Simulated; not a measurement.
# HfTe3: the cost of one run

Program: an electronic-structure code. Level of theory: DFT PBE, scalar-relativistic, plane waves, PAW. These are calculated values, not measurements.

2 further runs of the same task are left out: 2 set aside as unsound or not needed.

### 1 The structure to begin with

It takes space group P2_1/m (No. 11, monoclinic). The conventional cell has a = 5.154 Å, b = 3.619 Å, c = 9.836 Å, α = 90.00°, β = 96.11°, γ = 90.00°. Hf (site symmetry m) is surrounded by 8 S at 2.60 to 2.73 Å. S (site symmetry m) is surrounded by 1 S at 2.10 Å and 2 Hf at 2.61 Å. S (site symmetry m) has 4 Hf at 2.60 to 2.73 Å as nearest neighbours.

Coordinates:

```
CELL_PARAMETERS angstrom
5.15380 0.00000 0.04461
0.00000 3.61888 0.00000
-1.13156 0.00000 9.77061
ATOMIC_POSITIONS crystal
Hf 0.27876 0.75000 0.64150
Hf 0.72124 0.25000 0.35850
S 0.89267 0.75000 0.19940
S 0.10733 0.25000 0.80060
S 0.24013 0.25000 0.45119
S 0.75987 0.75000 0.54881
S 0.51405 0.25000 0.80126
S 0.48595 0.75000 0.19874
```

It goes back to an entry of the Materials Project.

It is the result of an earlier relaxation at this level (volume 22.80 Å³/atom; gap on the mesh: 1.13 eV).

### 2 S → Te: the starting cell

The start of HfTe3: fractional positions of relaxed HfS3, cell scaled by 1.132, a guess from tabulated radii.

### 3 A first look at the start (HfTe3)

input.yaml

```yaml
crystal:
  lattice:
    - [5.8347403012, 0.0, 0.0505007085]
    - [0.0, 4.0970143022, 0.0]
    - [-1.2810614262, 0.0, 11.0615342868]
  atoms:
    - { symbol: Hf, position: [0.2787565131, 0.75, 0.64149845] }
    - { symbol: Hf, position: [0.7212434869, 0.25, 0.35850155] }
    - { symbol: Te, position: [0.8926678262, 0.75, 0.199403792] }
    - { symbol: Te, position: [0.1073321738, 0.25, 0.800596208] }
    - { symbol: Te, position: [0.2401281024, 0.25, 0.4511927132] }
    - { symbol: Te, position: [0.7598718976, 0.75, 0.5488072868] }
    - { symbol: Te, position: [0.5140525057, 0.25, 0.8012573727] }
    - { symbol: Te, position: [0.4859474943, 0.75, 0.1987426273] }
basis:
  ecutwfc: 420
kpoints:
  mp_grid: { grid: [4, 4, 2] }
hamiltonian:
  xc: pbe
scf:
  occupations: { method: gaussian, width: 0.1 }
output:
  forces: true
  stress: true
  eigenvalues: true
```

Command:

```bash
dft run input.yaml --threads 2 --pin off --max-ram 5120MiB --backend cpu --events-out ev --progress --plain --runs-dir out
```

**Question.** How long does this run take on 2 threads of Intel Xeon Platinum 8259CL at 2.50GHz (Skylake/Cascade Lake), shared host, and how much memory does it need?

About 13 s, with a peak of 0.82 GiB.
